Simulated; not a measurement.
**FeC2S2N2: one candidate structure**

Where does FeC2S2N2 go from the start given, structure reported for this formula (C2/m, No. 12)?

Program: an electronic-structure code. Level of theory: DFT PBE, scalar-relativistic, plane waves, PAW. These are calculated values, not measurements.

**1. The system as given**

The structure is monoclinic, space group C2/m (No. 12). The conventional cell has a = 10.630 Å, b = 3.742 Å, c = 6.168 Å, α = 90.00°, β = 105.04°, γ = 90.00°. Fe (site symmetry 2/m) has 2 N at 2.06 Å and 4 S at 2.57 Å in its first shell of neighbours. Around C (site symmetry m) lie 1 N at 1.18 Å and 1 S at 1.67 Å. S (site symmetry m) has 1 C at 1.67 Å and 2 Fe at 2.57 Å in its first shell of neighbours. N (site symmetry m) has 1 C at 1.18 Å in its first shell of neighbours.

As a file:

```xyz
7
Lattice="5.3150 -1.8710 0.0000 5.3150 1.8710 0.0000 -1.6003 0.0000 5.9568" Properties=species:S:1:pos:R:3 pbc="T T T"
Fe    0.0000    0.0000    0.0000
C     7.7087    0.0000    1.3224
C     1.3209    0.0000    4.6344
S     6.0605    0.0000    1.5893
S     2.9691    0.0000    4.3675
N     8.8553    0.0000    1.0518
N     0.1744    0.0000    4.9049
```

**2. Probe: one point at the start**

input.yaml

```yaml
crystal:
  lattice:
    - [5.315, -1.871, 0.0]
    - [5.315, 1.871, 0.0]
    - [-1.60035, 0.0, 5.95677]
  atoms:
    - { symbol: Fe, position: [0.0, 0.0, 0.0], spin: 4.0 }
    - { symbol: C, position: [0.75861, 0.75861, 0.222] }
    - { symbol: C, position: [0.24139, 0.24139, 0.778] }
    - { symbol: S, position: [0.6103, 0.6103, 0.2668] }
    - { symbol: S, position: [0.3897, 0.3897, 0.7332] }
    - { symbol: "N", position: [0.85963, 0.85963, 0.17658] }
    - { symbol: "N", position: [0.14037, 0.14037, 0.82342] }
basis:
  ecutwfc: 420
kpoints:
  mp_grid: { grid: [6, 6, 4] }
hamiltonian:
  xc: pbe
scf:
  occupations: { method: gaussian, width: 0.1 }
  lower_state_search: "off"
output:
  forces: true
  stress: true
  eigenvalues: true
  populations: true
magnetization:
  spin_polarized: true
```

Launch:

```
dft run input.yaml --threads 1 --pin off --max-ram 2560MiB --backend cpu --events-out ev --progress --plain --runs-dir out
```

Standard output, cut to the lines that bear on the results:

```text
[...]
SCF converged after 18 iterations
Magnetization: 4.0000 μB (25.0000 up, 21.0000 down)
Absolute magnetization: 4.0542 μB (∫|ρ↑−ρ↓|, with the PAW one-centre terms)
Spin contamination: 0.0361 ħ² per cell (⟨S²⟩ above its minimum at these occupations)
[...]
Free energy (F): -7552.813057 eV
[...]
E sigma→0 (E₀):  -7552.806632 eV
Entropy (-TS):   -0.012849 eV (-1.836 meV/atom)
Fermi energy:    4.582593 eV
[...]
--- Forces (eV/Å), atoms counted from 1 ---
  atom   1  Fe     0.00000000     0.00000000     0.00000000
  atom   2  C     -0.36355127     0.00000000    -0.15504253
  atom   3  C      0.36355127     0.00000000     0.15504253
  atom   4  S      0.69432584    -0.00000000    -0.00548622
  atom   5  S     -0.69432584     0.00000000     0.00548622
  atom   6  N      0.13997792     0.00000000    -0.12709343
  atom   7  N     -0.13997792    -0.00000000     0.12709343
[...]
--- Stress (GPa, compression-positive) ---
       -4.136704      -0.000000       1.987306
       -0.000000       0.480182      -0.000000
        1.987270      -0.000000       0.705015
  P = ⅓ Tr σ = -0.9838 GPa (-9.838 kbar)
--- Band table (eV; the first three rows and the last of 94) ---
[...]
--- Löwdin populations: 7 sites ---
  site symbol       q [e]    m [muB]
     0     Fe     14.9589     3.4529
     1      C      3.9371    -0.0042
     2      C      3.9371    -0.0042
     3      S      6.0484     0.1746
     4      S      6.0484     0.1746
     5      N      5.3222     0.1009
     6      N      5.3222     0.1009
  spilling = 0.009253 (of n_electrons = 46.000000)
```

Run time: 35 s. Hardware: 1 thread of Intel Xeon Platinum 8259CL at 2.50GHz (Skylake/Cascade Lake), shared host; peak memory 0.63 GiB.

By site:

| atom | moment in the atom's sphere (μB) | Löwdin electrons |
| --- | --- | --- |
| Fe1 | 3.21 | 14.96 |
| C2 | 0.00 | 3.94 |
| C3 | 0.00 | 3.94 |
| S4 | 0.05 | 6.05 |
| S5 | 0.05 | 6.05 |
| N6 | 0.04 | 5.32 |
| N7 | 0.04 | 5.32 |

The Löwdin counts miss 0.43 of the 46 electrons, which the atomic orbitals do not span, so they are no charges.

From the probe: pressure -1.0 GPa, largest force 0.69 eV/Å, gap on this mesh none (metal). With stress or forces this large, a rough relaxation on a coarse mesh goes ahead of the careful one.

**3. Rough relaxation on the coarse mesh**

Changes to input.yaml since step 2:

```diff
@@ -6,3 +6,3 @@
   atoms:
-    - { symbol: Fe, position: [0.0, 0.0, 0.0], spin: 4.0 }
+    - { symbol: Fe, position: [0.0, 0.0, 0.0], spin: 3.53 }
     - { symbol: C, position: [0.75861, 0.75861, 0.222] }
@@ -29 +29,6 @@
   spin_polarized: true
+relax:
+  adjacent_minimum: "off"
+  f_tol: 0.04
+  max_steps: 70
+  cell: { stress_tol: 0.4 }
```

Launch:

```
dft run input.yaml --threads 1 --pin off --max-ram 2560MiB --backend cpu --events-out ev --progress --plain --runs-dir out
```

Standard output:

```text
Warning: RAYON_NUM_THREADS=1 ignored (pool sized by the plan → 1); use --threads N
Engine: dft, x86_64-unknown-linux-gnu
Pseudopotentials: kind: paw
Pseudopotential: Fe, paw, valence charge 16, recommended cutoff 420 eV (normal), Fe.paw
Pseudopotential: C, paw, valence charge 4, recommended cutoff 420 eV (normal), C.paw
Pseudopotential: S, paw, valence charge 6, recommended cutoff 420 eV (normal), S.paw
Pseudopotential: N, paw, valence charge 5, recommended cutoff 420 eV (normal), N.paw
Functional definition: PBE
  parameter kappa = 0.804
  parameter beta = 0.06672455060314922
  exchange = pbe_x(kappa = kappa, mu = beta*pi^2/3)
  correlation = pbe_c(beta = beta)
Crystal: 7 atoms, lattice volume = 118.473 Å³
Basis set: ecut = 420 eV, 2311 PW (Γ), exchange–correlation on 80×80×90 points (8 copies of the dense FFT grid, shifted against one another)
Bands: 32, of which v1, the nominal top of the filled ones, is band 23 counted from 1 (22 counted from 0)
Symmetry: 4 space group operations
Space group: C2/m (ITA 12), of the structure as read, at distance tolerance 4.9e-5 Å
Magnetic group: BNS 12.58 (UNI 65), of the structure as read, at distance tolerance 4.9e-5 Å
k-points: 47 of 144
Non-local potential: Fe, projectors of the file, l = 0: 3, l = 1: 2, l = 2: 3, l = 3: 1
Non-local potential: C, projectors of the file, l = 0: 2, l = 1: 2, l = 2: 1
Non-local potential: S, projectors of the file, l = 0: 2, l = 1: 2, l = 2: 2
Non-local potential: N, projectors of the file, l = 0: 2, l = 1: 2, l = 2: 1
PAW form: soft (Blöchl's): semilocal exchange-correlation on the pseudo side does not see the compensation charge
PAW one-centre angular grid: Fe, 590 points (default); XC on 64 Gauss nodes
PAW one-centre angular grid: C, 110 points (default); XC on 64 Gauss nodes
PAW one-centre angular grid: S, 110 points (default); XC on 64 Gauss nodes
PAW one-centre angular grid: N, 110 points (default); XC on 64 Gauss nodes
Initial density: superposition of atomic densities (chi_scale 0.1, normalization cell, long waves kept (reshape's long-wave potential 0.19 eV rms))
Starting moments: Σ|m| = 3.53 μB on 1 of 7 sites
Initial wavefunctions: pseudopotential atomic-orbital guess
Functional: x = pbe(κ = 0.804, μ = 0.2195149727645171), c = pbe(β = 0.06672455060314922)
SCF iter   1: F=—  HF=-7564.278315 eV  |F-HF|=—  |Δ(HF+E_count)|=         —  Δρ=2.42e-1 (↑6.34e-2 ↓2.42e-1)  dr2=1.31e2  dr2_m=1.01e1  M=0.821 μB ∫|m|=0.877 μB  β_m=0.30  ethr=3.10e-3  ⟨swp⟩=6.4  Hψ=14078  notcnv=0
preconditioner: auto → Kerker (q_TF=auto, 2.330 Å⁻¹)  [metal: Δε(μ)=0.011 eV  Ē_g=11.241 eV  σ=0.100 eV  W_gap=0.06  n_scr=24 (ndim 8)  ℏωp=21.0 eV  f_vac=0.036  D(μ)=2.13/eV (n_scr^D=10)]
spin=Collinear: Kerker preconditioning applied to the charge; magnetization (m = ρ↑ − ρ↓) channel mixes plain (no charge-response kernel on spin).
SCF iter   2: F=—  HF=-7557.982266 eV  |F-HF|=—  |Δ(HF+E_count)|=    6.30e0  Δρ=9.60e-2 (↑8.44e-2 ↓9.60e-2)  dr2=2.85e1  dr2_m=1.59e-1  M=3.989 μB ∫|m|=4.074 μB  β_m=0.30  ethr=3.10e-3  ⟨swp⟩=4.1  Hψ=8397  notcnv=0  defer=124
SCF iter   3: F=—  HF=-7553.680793 eV  |F-HF|=—  |Δ(HF+E_count)|=    4.30e0  Δρ=3.95e-2 (↑2.67e-2 ↓3.95e-2)  dr2=3.38e0  dr2_m=1.56e-1  M=4.000 μB ∫|m|=4.020 μB  β_m=0.30  ethr=3.10e-3  ⟨swp⟩=3.4  Hψ=7326  notcnv=0  defer=145
Mixer restart at iter 3: flushing history
spin-set hold released at iteration 3 (the charge has settled, or the pull on large starting moments outlasts its swing): the magnetisation degrees of freedom join the quasi-Newton model from the next iteration; the mixer history was flushed
SCF iter   4: F=—  HF=-7553.161389 eV  |F-HF|=—  |Δ(HF+E_count)|=   5.19e-1  Δρ=1.88e-2 (↑1.78e-2 ↓1.88e-2)  dr2=1.51e0  dr2_m=6.06e-2  M=4.000 μB ∫|m|=4.013 μB  β_m=0.39  ethr=3.10e-3  ⟨swp⟩=2.4  Hψ=5688  notcnv=0  defer=145
SCF iter   5: F=—  HF=-7552.954006 eV  |F-HF|=—  |Δ(HF+E_count)|=   2.07e-1  Δρ=1.39e-2 (↑1.07e-2 ↓1.39e-2)  dr2=7.25e-1  dr2_m=3.17e-2  M=4.000 μB ∫|m|=4.024 μB  β_m=0.70  ethr=3.10e-3  ⟨swp⟩=1.6  Hψ=3788  notcnv=0  defer=141
SCF iter   6: F=—  HF=-7552.801420 eV  |F-HF|=—  |Δ(HF+E_count)|=   1.53e-1  Δρ=2.92e-3 (↑2.77e-3 ↓2.92e-3)  dr2=6.82e-2  dr2_m=4.85e-4  M=4.000 μB ∫|m|=4.048 μB  β_m=0.85  ethr=1.58e-3  ⟨swp⟩=2.3  Hψ=5564  notcnv=0  defer=141
SCF iter   7: F=—  HF=-7552.810150 eV  |F-HF|=—  |Δ(HF+E_count)|=   8.73e-3  Δρ=2.25e-3 (↑2.15e-3 ↓2.25e-3)  dr2=3.24e-2  dr2_m=9.03e-5  M=4.000 μB ∫|m|=4.051 μB  β_m=0.78  ethr=1.48e-4  ⟨swp⟩=2.2  Hψ=4953  notcnv=0  defer=141
SCF iter   8: F=—  HF=-7552.811222 eV  |F-HF|=—  |Δ(HF+E_count)|=   1.07e-3  Δρ=1.28e-3 (↑1.03e-3 ↓1.28e-3)  dr2=9.43e-3  dr2_m=6.96e-5  M=4.000 μB ∫|m|=4.051 μB  β_m=0.89  ethr=7.04e-5  ⟨swp⟩=2.5  Hψ=4631  notcnv=0  defer=141
SCF iter   9: F=—  HF=-7552.812592 eV  |F-HF|=—  |Δ(HF+E_count)|=   1.37e-3  Δρ=4.30e-4 (↑2.55e-4 ↓4.30e-4)  dr2=4.87e-4  dr2_m=3.98e-5  M=4.000 μB ∫|m|=4.053 μB  β_m=0.90  ethr=2.05e-5  ⟨swp⟩=2.2  Hψ=4191  notcnv=0  defer=141
SCF iter  10: F=—  HF=-7552.812874 eV  |F-HF|=—  |Δ(HF+E_count)|=   2.82e-4  Δρ=3.38e-4 (↑1.80e-4 ↓3.38e-4)  dr2=2.84e-4  dr2_m=1.78e-5  M=4.000 μB ∫|m|=4.053 μB  β_m=0.95  ethr=1.06e-6  ⟨swp⟩=2.4  Hψ=5010  notcnv=0  defer=137
SCF iter  11: F=—  HF=-7552.812984 eV  |F-HF|=—  |Δ(HF+E_count)|=   1.11e-4  Δρ=2.14e-4 (↑5.74e-5 ↓2.14e-4)  dr2=4.02e-5  dr2_m=1.06e-5  M=4.000 μB ∫|m|=4.053 μB  β_m=0.97  ethr=6.18e-7  ⟨swp⟩=2.0  Hψ=4956  notcnv=0  defer=137
SCF iter  12: F=—  HF=-7552.813009 eV  |F-HF|=—  |Δ(HF+E_count)|=   2.46e-5  Δρ=1.33e-4 (↑2.65e-5 ↓1.33e-4)  dr2=8.81e-6  dr2_m=4.78e-6  M=4.000 μB ∫|m|=4.053 μB  β_m=0.99  ethr=8.73e-8  ⟨swp⟩=2.0  Hψ=5110  notcnv=0  defer=137
SCF iter  13: F=—  HF=-7552.813045 eV  |F-HF|=—  |Δ(HF+E_count)|=   3.65e-5  Δρ=8.03e-5 (↑3.29e-5 ↓8.03e-5)  dr2=1.13e-5  dr2_m=1.18e-6  M=4.000 μB ∫|m|=4.054 μB  β_m=0.99  ethr=1.91e-8  ⟨swp⟩=2.0  Hψ=5088  notcnv=0  defer=137
SCF iter  14: F=—  HF=-7552.813054 eV  |F-HF|=—  |Δ(HF+E_count)|=   8.98e-6  Δρ=3.24e-5 (↑1.60e-5 ↓3.24e-5)  dr2=2.79e-6  dr2_m=2.42e-7  M=4.000 μB ∫|m|=4.054 μB  β_m=1.00  ethr=1.91e-8  ⟨swp⟩=2.0  Hψ=5066  notcnv=0  defer=137
SCF iter  15: F=—  HF=-7552.813056 eV  |F-HF|=—  |Δ(HF+E_count)|=   1.74e-6  Δρ=1.81e-5 (↑9.86e-6 ↓1.81e-5)  dr2=9.95e-7  dr2_m=4.00e-8  M=4.000 μB ∫|m|=4.054 μB  β_m=1.00  ethr=6.06e-9  ⟨swp⟩=2.0  Hψ=5069  notcnv=0  defer=137
SCF iter  16: F=—  HF=-7552.813056 eV  |F-HF|=—  |Δ(HF+E_count)|=   3.05e-7  Δρ=8.14e-6 (↑8.14e-6 ↓8.06e-6)  dr2=3.97e-7  dr2_m=3.39e-9  M=4.000 μB ∫|m|=4.054 μB  β_m=0.99  ethr=2.16e-9  ⟨swp⟩=2.0  Hψ=5012  notcnv=0  defer=137
SCF iter  17: F=-7552.813057 eV  HF=-7552.813057 eV  |F-HF|=6.66e-9  |Δ(HF+E_count)|=   3.46e-8  Δρ=2.37e-6 (↑2.16e-6 ↓2.37e-6)  dr2=5.72e-8  dr2_m=1.59e-10  M=4.000 μB ∫|m|=4.054 μB  ethr=2.17e-10  ⟨swp⟩=10.1  Hψ=13848  notcnv=0
SCF 1 converged in 17 iterations: F = -7552.813057 eV  dr2 = 5.72e-8
relax step   1: F+E_penalty+E_count = -7552.81305651 eV  Δ(F+E_penalty+E_count) = +0.000e0 eV  max|allowed force component| = 6.942e-1 eV/Å  Δτ_max = 0.0000 Å  P = -0.984 GPa  Ω = 118.473 Å³  (17 SCF iters, dr2 threshold 1.00e-7 eV, accepted)
[... from here on, the SCF cycles and remarks between the steps are left out ...]
relax step   2: F+E_penalty+E_count = -7552.86235604 eV  Δ(F+E_penalty+E_count) = -4.930e-2 eV  max|allowed force component| = 5.109e-1 eV/Å  Δτ_max = 0.1377 Å  P = -0.581 GPa  Ω = 126.317 Å³  energy of the carried Pulay correction = -1.237e-2 eV  (14 SCF iters, dr2 threshold 7.00e-7 eV, accepted)
relax step   3: F+E_penalty+E_count = -7552.89831904 eV  Δ(F+E_penalty+E_count) = -3.596e-2 eV  max|allowed force component| = 3.881e-1 eV/Å  Δτ_max = 0.0333 Å  P = -0.186 GPa  Ω = 126.126 Å³  energy of the carried Pulay correction = -1.208e-2 eV  (9 SCF iters, dr2 threshold 7.00e-7 eV, accepted)
relax step   4: F+E_penalty+E_count = -7552.84016887 eV  Δ(F+E_penalty+E_count) = +5.815e-2 eV  max|allowed force component| = 2.213e0 eV/Å  Δτ_max = 0.0245 Å  P = -2.588 GPa  Ω = 126.343 Å³  energy of the carried Pulay correction = -1.241e-2 eV  (11 SCF iters, dr2 threshold 7.00e-7 eV, rejected (line search))
relax step   5: F+E_penalty+E_count = -7552.90474669 eV  Δ(F+E_penalty+E_count) = -6.428e-3 eV  max|allowed force component| = 7.701e-2 eV/Å  Δτ_max = 0.0079 Å  P = -0.120 GPa  Ω = 125.872 Å³  energy of the carried Pulay correction = -1.169e-2 eV  (15 SCF iters, accepted)
relax step   6: F+E_penalty+E_count = -7552.90777493 eV  Δ(F+E_penalty+E_count) = -3.028e-3 eV  max|allowed force component| = 4.402e-2 eV/Å  Δτ_max = 0.0173 Å  P = -0.009 GPa  Ω = 125.773 Å³  energy of the carried Pulay correction = -1.154e-2 eV  (8 SCF iters, dr2 threshold 7.00e-7 eV, accepted)
relax step   7: F+E_penalty+E_count = -7552.90784872 eV  Δ(F+E_penalty+E_count) = -7.379e-5 eV  max|allowed force component| = 9.486e-3 eV/Å  Δτ_max = 0.0043 Å  P = -0.016 GPa  Ω = 125.856 Å³  energy of the carried Pulay correction = -1.167e-2 eV  (7 SCF iters, dr2 threshold 1.21e-7 eV, accepted)
relax step   8: F+E_penalty+E_count = -7552.92983701 eV  Δ(F+E_penalty+E_count) = -2.199e-2 eV  max|allowed force component| = 8.366e-3 eV/Å  Δτ_max = 0.0000 Å  P = +0.210 GPa  Ω = 125.856 Å³  stress off target by 4.55e-1 GPa  SCF on the basis re-selected at this cell (its energy is not comparable with the rows above)  (7 SCF iters)
relax step   9: F+E_penalty+E_count = -7552.93069597 eV  Δ(F+E_penalty+E_count) = -8.590e-4 eV  max|allowed force component| = 2.901e-2 eV/Å  Δτ_max = 0.0242 Å  P = +0.190 GPa  Ω = 128.200 Å³  energy of the carried Pulay correction = -4.068e-3 eV  (8 SCF iters, dr2 threshold 5.17e-7 eV, accepted)
relax step  10: F+E_penalty+E_count = -7552.92810592 eV  Δ(F+E_penalty+E_count) = +2.590e-3 eV  max|allowed force component| = 1.517e-2 eV/Å  Δτ_max = 0.0235 Å  P = -0.044 GPa  Ω = 130.746 Å³  energy of the carried Pulay correction = -8.988e-3 eV  (16 SCF iters, accepted)
relax step  11: F+E_penalty+E_count = -7552.93889076 eV  Δ(F+E_penalty+E_count) = -1.078e-2 eV  max|allowed force component| = 1.635e-2 eV/Å  Δτ_max = 0.0000 Å  P = -0.008 GPa  Ω = 130.746 Å³  stress off target by 1.20e-1 GPa  SCF on the basis re-selected at this cell (its energy is not comparable with the rows above)  (7 SCF iters)
basis re-selected at this cell: Δ(F+E_penalty+E_count) = -1.078e-2 eV, ΔP = +0.037 GPa vs the last step (what re-selecting the basis moved, of the pressure what is left beyond the Pulay correction that the steps carried, after the strain that the cell walked since its last selection, with what the two solves' SCF thresholds leave and, on support functions, any second-order correction that the steps lacked; it is no measure of the basis error at this ecutwfc). The dense FFT grid was sized anew with the basis: this SCF ran on 40×40×48 points, the steps before it on 40×40×45, so part of this shift can come from that change (see relax.cell in the input reference). This SCF's stress stands 1.20e-1 GPa from its target on what of the cell is left free (relax.cell.stress_tol is 4.00e-1 GPa) and its largest allowed force component is 1.63e-2 eV/Å (relax.f_tol is 4.00e-2 eV/Å): within both
SCF converged after 7 iterations
Magnetization: 4.0000 μB (25.0000 up, 21.0000 down)
Absolute magnetization: 4.0493 μB (∫|ρ↑−ρ↓|, with the PAW one-centre terms)
Spin contamination: 0.0375 ħ² per cell (⟨S²⟩ above its minimum at these occupations)
Per-site moments (μB) at R_I (Å): [(3.1309550729417017, 0.8152670605147905), (0.002943727477849592, 0.48653149047359956), (0.002943727477849633, 0.4865314904735993), (0.053942204220049916, 0.6777790204202784), (0.05394220422005025, 0.6777790204202799), (0.032015538659468, 0.48653149047359956), (0.03201553865946804, 0.4865314904735993)]
Free energy (F): -7552.938891 eV
Harris-Foulkes:  -7552.938891 eV  (|F-HF|=4.21e-8)
Internal energy: -7552.926679 eV  (E = F + TS)
E sigma→0 (E₀):  -7552.932785 eV
Entropy (-TS):   -0.012212 eV (-1.745 meV/atom)
Fermi energy:    3.695235 eV
--- Per-component energies (eV) ---
  E_band       = -595.114418
  E_kinetic    = 985.307526
  E_local      = -5862.942708  (includes V_loc(G=0)·N_el)
  E_nonlocal   = 435.746543
  E_hartree    = 2398.293593
  E_xc         = -517.715136
  E_vxc        = -583.634374  (∫ρ·V_xc dr)
  E_paw        = -3024.387465  (= ΣΔE_a)
  E_vpaw       = -366.179432  (= ΣTr[D̂ρ^β])
  E_aug_tail   = 0.001139  (compensation charges beyond the density's cutoff)
  E_ewald      = -1967.230170
  E_smearing   = -0.012212  (= −TS)
  E_closure    = -0.000000  (closes the sum)
  Σ components = -7552.938891   (vs F -7552.938891, Δ=0.00e0)
--- Forces (eV/Å), atoms counted from 1 ---
  atom   1  Fe     0.00000000     0.00000000     0.00000000
  atom   2  C     -0.01162521    -0.00000000    -0.01634746
  atom   3  C      0.01162521     0.00000000     0.01634746
  atom   4  S      0.01511699    -0.00000000    -0.00473473
  atom   5  S     -0.01511699     0.00000000     0.00473473
  atom   6  N     -0.00263149     0.00000000     0.00230712
  atom   7  N      0.00263149    -0.00000000    -0.00230712
  max |Σ_I F_I| component: 1.30e-18 eV/Å
--- Stress (GPa, compression-positive) ---
       -0.077732      -0.000000       0.028285
       -0.000000      -0.061186      -0.000000
        0.028322      -0.000000       0.116185
  P = ⅓ Tr σ = -0.0076 GPa (-0.076 kbar)
--- Band table (eV; the first three rows and the last of 94) ---
  k-point 0 ↑: bands = ["-85.8078", "-52.0925", "-51.7921", "-51.6655", "-15.1847", "-14.8064", "-11.2775", "-11.2721", "-5.3693", "-4.5681", "-3.1719", "-2.4334", "-1.8869", "-1.7297", "-0.8675", "-0.7959", "-0.2326", "-0.0398", "0.4917", "1.0246", "1.0675", "1.2755", "1.3062", "3.0184", "3.2283", "6.5949", "6.8559", "7.3068", "8.0366", "8.2871", "8.5496", "9.2438"]
[... 3 lines left out ...]
--- Relaxed structure (9 steps of the walk, 8 accepted, 2 SCFs on fresh bases) ---
  F+E_penalty+E_count = -7552.93889076 eV   max|allowed force component| = 1.635e-2 eV/Å   (the final SCF, on the basis selected at the relaxed cell)
  cell:  # Å, volume = 130.7456 Å³
    - [5.285460104654289, -1.8852466830150207, 0.003601211118806041]
    - [5.285460104654289, 1.8852466830150207, 0.003601211118805996]
    - [-1.5874194717078687, -7.195870562837029e-17, 6.559558722538884]
  atoms:
    - { symbol: Fe, position: [2.1329768207953443e-19, 2.1329768207953445e-19, 3.3282149812768734e-19] }
    - { symbol: C, position: [0.7607540239808082, 0.7607540239808082, 0.19807773236718548] }
    - { symbol: C, position: [0.2392459760191915, 0.2392459760191915, 0.8019222676328144] }
    - { symbol: S, position: [0.6164087952317748, 0.6164087952317748, 0.24978104120369252] }
    - { symbol: S, position: [0.383591204768225, 0.38359120476822506, 0.7502189587963073] }
    - { symbol: N, position: [0.8622586769398533, 0.8622586769398533, 0.15378424379261904] }
    - { symbol: N, position: [0.1377413230601465, 0.13774132306014653, 0.8462157562073809] }
--- Löwdin populations: 7 sites ---
  site symbol       q [e]    m [muB]
     0     Fe     14.9684     3.4397
     1      C      3.9352     0.0007
     2      C      3.9352     0.0007
     3      S      6.0329     0.1794
     4      S      6.0329     0.1794
     5      N      5.3322     0.0980
     6      N      5.3322     0.0980
  spilling = 0.009370 (of n_electrons = 46.000000)
```

Run time: 4.9 min. Hardware: 1 thread of Intel Xeon Platinum 8259CL at 2.50GHz (Skylake/Cascade Lake), shared host; peak memory 0.69 GiB.

The steps of the relaxation:

| step | E - E(step 1) (eV/cell) | largest force component (eV/Å) | pressure (GPa) | volume (Å³) |
| --- | --- | --- | --- | --- |
| 1 | 0.0000 | 0.6942 | -0.98 | 118.47 |
| 2 | -0.0493 | 0.5109 | -0.58 | 126.32 |
| 3 | -0.0853 | 0.3881 | -0.19 | 126.13 |
| 4 | -0.0271 | 2.2126 | -2.59 | 126.34 |
| 5 | -0.0917 | 0.0770 | -0.12 | 125.87 |
| 6 | -0.0947 | 0.0440 | -0.01 | 125.77 |
| 7 | -0.0948 | 0.0095 | -0.02 | 125.86 |
| 8 | -0.1168 | 0.0084 | 0.21 | 125.86 |
| 9 | -0.1176 | 0.0290 | 0.19 | 128.20 |
| 10 | -0.1150 | 0.0152 | -0.04 | 130.75 |
| 11 | -0.1258 | 0.0163 | -0.01 | 130.75 |

Step 1 is the start. Steps 8, 11 each repeat the geometry before them on a plane-wave basis chosen anew, so the energy can jump there without any move. Step 4 was tried and not accepted. The walk judges its steps with a correction for the finite basis (Pulay term) that this column leaves out, so accepted steps can climb here and lower ones be refused.

Lengths and angles in the start's conventional setting:

|  | before | after | change |
| --- | --- | --- | --- |
| a (Å) | 10.630 | 10.571 | -0.6 % |
| b (Å) | 3.742 | 3.770 | +0.8 % |
| c (Å) | 6.168 | 6.749 | +9.4 % |
| β (°) | 105.04 | 103.57 | -1.4 % |
| volume (Å³/atom) | 16.92 | 18.68 | +10.4 % |
| shortest distance (Å) | 1.178 | 1.179 | +0.1 % |
| space group (0.01 Å) | C2/m | C2/m | same |

The end holds layers, chains or molecules that no bond joins, and this functional has no dispersion term, so the space between them comes out too large.

Forces and stress were held to the start's 4 operations: a distortion of lower symmetry was not tested.

By site:

| atom | moment in the atom's sphere (μB) | Löwdin electrons |
| --- | --- | --- |
| Fe1 | 3.13 | 14.97 |
| C2 | 0.00 | 3.94 |
| C3 | 0.00 | 3.94 |
| S4 | 0.05 | 6.03 |
| S5 | 0.05 | 6.03 |
| N6 | 0.03 | 5.33 |
| N7 | 0.03 | 5.33 |

The Löwdin counts miss 0.43 of the 46 electrons, which the atomic orbitals do not span, so they are no charges.

(Part 1 of 2 ends here.)
